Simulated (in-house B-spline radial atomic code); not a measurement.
# Po⁶⁸⁺: binding energies from hole states

Aim: binding energies of the shells of Po⁶⁸⁺, from runs with electrons taken out, set against the orbital energies of the parent.

Program: in-house B-spline radial atomic code version 1. Level of theory: Dirac-Hartree-Fock, average of configuration, Fermi nucleus, basis-set limit. These are calculated values, not measurements, unless marked.

### Step 1. What is computed

* element: polonium (Z = 84)
* charge: +68
* electrons: 16
* configuration: [Ne] 3s2 3p4
* Hamiltonian: Dirac-Coulomb
* nucleus: Fermi, rms radius 5.563 fm

The outer shells:

[Ne] 3s2 3p4
```
[Ne] core
3s [↑↓]
3p [↑↓][↑ ][↑ ]
```

The boxes draw the filling by Hund's rule, which heavy ions in jj coupling don't follow; these runs average over all states of the configuration.

The run's settings:

```ini
Z = 84
electrons = 16.0
configuration = [Ne] 3s2 3p4
hamiltonian = dirac
method = hf
spin_polarised = False
nucleus = fermi
rms_radius = 5.5628
mass_number = 209
atomic_mass = 208.982430361
speed_of_light = 137.035999084
```

This reference run was done before. Its total energy is -16691.158880 hartree, and its levels are (the highest eight at most):

| orbital | occupation | energy (eV) | <r> (bohr) |
| --- | --- | --- | --- |
| 1s1/2 | 2 | -99562.2 | 0.01553 |
| 2s1/2 | 2 | -22657.8 | 0.06394 |
| 2p1/2 | 2 | -22021.6 | 0.05239 |
| 2p3/2 | 4 | -19509.3 | 0.06122 |
| 3s1/2 | 2 | -9009.39 | 0.1569 |
| 3p1/2 | 1.33333 | -8774.27 | 0.1470 |
| 3p3/2 | 2.66667 | -8109.73 | 0.1602 |

### Step 2. The 1s hole

The settings differ from step 1 so:

```diff
@@ -1,4 +1,4 @@
 Z = 84
-electrons = 16.0
-configuration = [Ne] 3s2 3p4
+electrons = 15.0
+configuration = 1s1 2s2 2p6 3s2 3p4
 hamiltonian = dirac
```

The program writes no log. Results of the run, from its result record (rounded, main fields):

```text
{
  "status": "converged",
  "iterations": 7,
  "energy [hartree]": {"total": -13033.5984454, "kinetic": 15739.9763527, "nuclear": -29842.0711662, "coulomb": 1190.63460314, "exact_exchange": -122.138234943},
  "breit [hartree]": {"gaunt": 10.47188, "retardation": -1.262674, "frequency_dependence": -0.3036852},
  "qed [hartree]": {"self_energy": 14.12148, "uehling": -3.017565, "wichmann_kroll": 0.1433295},
  "total_with_corrections [hartree]": -13013.4186408,
  "orbitals [hartree, bohr; first row names the columns]": [
    ["name", "occ", "eps", "<r>"],
    ["1s1/2", 1.0, -3717.9214, 0.015501],
    ["2s1/2", 2.0, -851.10835, 0.063331],
    ["2p1/2", 2.0, -831.96839, 0.051651],
    ["2p3/2", 4.0, -735.69998, 0.060503],
    ["3s1/2", 2.0, -339.47617, 0.15521],
    ["3p1/2", 1.3333, -331.82557, 0.14482],
    ["3p3/2", 2.6667, -306.31533, 0.1581]
  ],
  "sum_r [bohr^k]": {"-1": 355.3052, "1": 1.412586, "2": 0.1994319},
  "energy_minus_base [hartree]": 3657.56043,
  "energy_minus_base_with_corrections [hartree]": 3637.87334
}
```

Wall time 0.15 s (1 thread, shared host).

energy_minus_base is the energy less that of the reference run.

### Step 3. The 2s hole

The settings differ from step 2 so:

```diff
@@ -2,3 +2,3 @@
 electrons = 15.0
-configuration = 1s1 2s2 2p6 3s2 3p4
+configuration = 1s2 2s1 2p6 3s2 3p4
 hamiltonian = dirac
```

From the record:

```text
{
  "status": "converged",
  "iterations": 7,
  "energy [hartree]": {"total": -15858.7607, "kinetic": 19228.0129596, "nuclear": -36251.3827145, "coulomb": 1328.87633219, "exact_exchange": -164.267277301},
  "breit [hartree]": {"gaunt": 22.97905, "retardation": -2.158732, "frequency_dependence": -0.5987079},
  "qed [hartree]": {"self_energy": 21.51099, "uehling": -4.744025, "wichmann_kroll": 0.2259984},
  "total_with_corrections [hartree]": -15821.5169039,
  "orbitals [hartree, bohr; first row names the columns]": [
    ["name", "occ", "eps", "<r>"],
    ["1s1/2", 2.0, -3677.1936, 0.015532],
    ["2s1/2", 1.0, -846.35216, 0.063863],
    ["2p1/2", 2.0, -822.82021, 0.052145],
    ["2p3/2", 4.0, -729.49032, 0.060926],
    ["3s1/2", 2.0, -338.01193, 0.15571],
    ["3p1/2", 1.3333, -330.08088, 0.14561],
    ["3p3/2", 2.6667, -305.12955, 0.15872]
  ],
  "sum_r [bohr^k]": {"-1": 431.6304, "1": 1.371756, "2": 0.1967839},
  "energy_minus_base [hartree]": 832.39818,
  "energy_minus_base_with_corrections [hartree]": 829.775078
}
```

It took 0.19 s on 1 thread, shared host.

### Step 4. The 2p1/2 hole

In configurations, a minus sign after the shell means j = l − 1/2 and a plus sign j = l + 1/2; the count of electrons follows.

The settings differ from step 3 so:

```diff
@@ -2,3 +2,3 @@
 electrons = 15.0
-configuration = 1s2 2s1 2p6 3s2 3p4
+configuration = 1s2 2s2 2p-1 2p+4 3s2 3p4
 hamiltonian = dirac
```

From the record:

```text
{
  "status": "converged",
  "iterations": 7,
  "energy [hartree]": {"total": -15882.2362812, "kinetic": 19265.9694573, "nuclear": -36290.9200855, "coulomb": 1307.81885254, "exact_exchange": -165.104505543},
  "breit [hartree]": {"gaunt": 21.92785, "retardation": -2.048001, "frequency_dependence": -0.5894272},
  "qed [hartree]": {"self_energy": 22.8232, "uehling": -5.021946, "wichmann_kroll": 0.2383277},
  "total_with_corrections [hartree]": -15844.8751993,
  "orbitals [hartree, bohr; first row names the columns]": [
    ["name", "occ", "eps", "<r>"],
    ["1s1/2", 2.0, -3681.3819, 0.01552],
    ["2s1/2", 2.0, -846.20344, 0.063659],
    ["2p1/2", 1.0, -826.02324, 0.052463],
    ["2p3/2", 4.0, -731.68053, 0.060827],
    ["3s1/2", 2.0, -338.47452, 0.15565],
    ["3p1/2", 1.3333, -330.08794, 0.14525],
    ["3p3/2", 2.6667, -305.45237, 0.15856]
  ],
  "sum_r [bohr^k]": {"-1": 432.1054, "1": 1.381926, "2": 0.1978576},
  "energy_minus_base [hartree]": 808.922598,
  "energy_minus_base_with_corrections [hartree]": 806.416783
}
```

It took 0.19 s on 1 thread, shared host.

### Step 5. The 2p3/2 hole

The settings differ from step 4 so:

```diff
@@ -2,3 +2,3 @@
 electrons = 15.0
-configuration = 1s2 2s2 2p-1 2p+4 3s2 3p4
+configuration = 1s2 2s2 2p-2 2p+3 3s2 3p4
 hamiltonian = dirac
```

From the record:

```text
{
  "status": "converged",
  "iterations": 7,
  "energy [hartree]": {"total": -15974.496729, "kinetic": 19599.3295285, "nuclear": -36732.0538549, "coulomb": 1325.95945782, "exact_exchange": -167.731860366},
  "breit [hartree]": {"gaunt": 22.88499, "retardation": -2.042026, "frequency_dependence": -0.4520992},
  "qed [hartree]": {"self_energy": 22.76848, "uehling": -5.056386, "wichmann_kroll": 0.2402347},
  "total_with_corrections [hartree]": -15936.1230323,
  "orbitals [hartree, bohr; first row names the columns]": [
    ["name", "occ", "eps", "<r>"],
    ["1s1/2", 2.0, -3677.4863, 0.015526],
    ["2s1/2", 2.0, -845.1931, 0.063708],
    ["2p1/2", 2.0, -823.99441, 0.052134],
    ["2p3/2", 3.0, -730.83568, 0.060541],
    ["3s1/2", 2.0, -338.27609, 0.15574],
    ["3p1/2", 1.3333, -330.19019, 0.14556],
    ["3p3/2", 2.6667, -305.10327, 0.15912]
  ],
  "sum_r [bohr^k]": {"-1": 437.3573, "1": 1.374247, "2": 0.1970524},
  "energy_minus_base [hartree]": 716.662151,
  "energy_minus_base_with_corrections [hartree]": 715.16895
}
```

It took 0.15 s on 1 thread, shared host.

### Step 6. The 3s hole

The settings differ from step 5 so:

```diff
@@ -2,3 +2,3 @@
 electrons = 15.0
-configuration = 1s2 2s2 2p-2 2p+3 3s2 3p4
+configuration = 1s2 2s2 2p6 3s1 3p4
 hamiltonian = dirac
```

From the record:

```text
{
  "status": "converged",
  "iterations": 7,
  "energy [hartree]": {"total": -16360.1000427, "kinetic": 19918.9252206, "nuclear": -37514.1294412, "coulomb": 1414.61254319, "exact_exchange": -179.508365299},
  "breit [hartree]": {"gaunt": 24.20399, "retardation": -2.244115, "frequency_dependence": -0.5856446},
  "qed [hartree]": {"self_energy": 22.5242, "uehling": -4.967339, "wichmann_kroll": 0.2362548},
  "total_with_corrections [hartree]": -16320.9023948,
  "orbitals [hartree, bohr; first row names the columns]": [
    ["name", "occ", "eps", "<r>"],
    ["1s1/2", 2.0, -3667.1773, 0.015532],
    ["2s1/2", 2.0, -839.55657, 0.063939],
    ["2p1/2", 2.0, -816.63668, 0.052347],
    ["2p3/2", 4.0, -724.11633, 0.061159],
    ["3s1/2", 1.0, -336.76792, 0.15635],
    ["3p1/2", 1.3333, -327.69693, 0.14637],
    ["3p3/2", 2.6667, -303.0346, 0.15957]
  ],
  "sum_r [bohr^k]": {"-1": 446.6664, "1": 1.28529, "2": 0.1754301},
  "energy_minus_base [hartree]": 331.058837,
  "energy_minus_base_with_corrections [hartree]": 330.389587
}
```

Run time: 0.18 s. Hardware: 1 thread, shared host.

Radial density 4πr²n(r) and radial functions P(r) = rR(r):

| r (bohr) | 4πr²n | 3s1/2 | 3p3/2 |
| --- | --- | --- | --- |
| 0.00105 | 15.02 | 0.4844 | 0.0105 |
| 0.00146 | 23.66 | 0.6032 | 0.0193 |
| 0.00204 | 36.46 | 0.7401 | 0.0356 |
| 0.00283 | 53.60 | 0.8814 | 0.0642 |
| 0.00394 | 75.11 | 1.0123 | 0.1149 |
| 0.00549 | 98.04 | 1.0961 | 0.2021 |
| 0.00763 | 116.2 | 1.0765 | 0.3447 |
| 0.0106 | 122.4 | 0.8804 | 0.5660 |
| 0.0148 | 114.7 | 0.4262 | 0.8864 |
| 0.0206 | 105.3 | -0.2932 | 1.2763 |
| 0.0286 | 114.1 | -1.1300 | 1.6240 |
| 0.0398 | 136.2 | -1.7003 | 1.6870 |
| 0.0553 | 128.5 | -1.4210 | 1.1224 |
| 0.0770 | 77.71 | 0.0209 | -0.2437 |
| 0.107 | 45.64 | 1.9576 | -1.9212 |
| 0.149 | 42.59 | 2.8847 | -2.7779 |
| 0.207 | 21.19 | 2.0767 | -2.1249 |
| 0.289 | 2.929 | 0.7256 | -0.8332 |
| 0.401 | 0.08095 | 0.1076 | -0.1461 |
| 0.558 | 0.0002364 | 0.0049 | -0.0083 |

Clear maxima of the radial density (full grid of the record): 0.011, 0.047 bohr.

### Step 7. The 3p hole

The settings differ from step 6 so:

```diff
@@ -2,3 +2,3 @@
 electrons = 15.0
-configuration = 1s2 2s2 2p6 3s1 3p4
+configuration = 1s2 2s2 2p6 3s2 3p3
 hamiltonian = dirac
```

From the record:

```text
{
  "status": "converged",
  "iterations": 7,
  "energy [hartree]": {"total": -16385.0238664, "kinetic": 19991.1366834, "nuclear": -37608.843576, "coulomb": 1415.40429372, "exact_exchange": -182.721267543},
  "breit [hartree]": {"gaunt": 24.09664, "retardation": -2.209079, "frequency_dependence": -0.5603391},
  "qed [hartree]": {"self_energy": 22.8583, "uehling": -5.04641, "wichmann_kroll": 0.239798},
  "total_with_corrections [hartree]": -16345.6141257,
  "orbitals [hartree, bohr; first row names the columns]": [
    ["name", "occ", "eps", "<r>"],
    ["1s1/2", 2.0, -3667.4343, 0.015531],
    ["2s1/2", 2.0, -839.91092, 0.06388],
    ["2p1/2", 2.0, -816.7306, 0.052344],
    ["2p3/2", 4.0, -724.20525, 0.061155],
    ["3s1/2", 2.0, -336.17603, 0.15643],
    ["3p1/2", 1.0, -328.08053, 0.14636],
    ["3p3/2", 2.0, -303.46777, 0.1595]
  ],
  "sum_r [bohr^k]": {"-1": 447.7951, "1": 1.286354, "2": 0.1754382},
  "energy_minus_base [hartree]": 306.135013,
  "energy_minus_base_with_corrections [hartree]": 305.677856
}
```

Wall time 0.15 s (1 thread, shared host).

### Step 8. Binding energies

| hole | ΔSCF (eV) | with Breit, QED, recoil (eV) | −ε of the parent (eV) | −ε less ΔSCF (eV) |
| --- | --- | --- | --- | --- |
| 1s | 99527.3 | 98991.6 | 99562.2 | 34.87 |
| 2s | 22650.7 | 22579.3 | 22657.8 | 7.11 |
| 2p1/2 | 22011.9 | 21943.7 | 22021.6 | 9.70 |
| 2p3/2 | 19501.4 | 19460.7 | 19509.3 | 7.92 |
| 3s | 9008.57 | 8990.36 | 9009.39 | 0.82 |
| 3p | 8330.36 | 8317.92 | - | - |

Koopmans' values overshoot, as they freeze the orbitals; relaxation lowers the cost by 34.9 eV for 1s and 0.82 eV for 3s. The spin-orbit splitting of the 2p hole is 2482.98 eV with those corrections. Two partly filled shells share a symmetry and can mix in the average, which may lower the energy, in these hole states: 2p1/2; 2p3/2. A dash stands where an open shell is averaged over j, so that no single parent level belongs to the hole. Values are for the free ion, measured from the vacuum level.
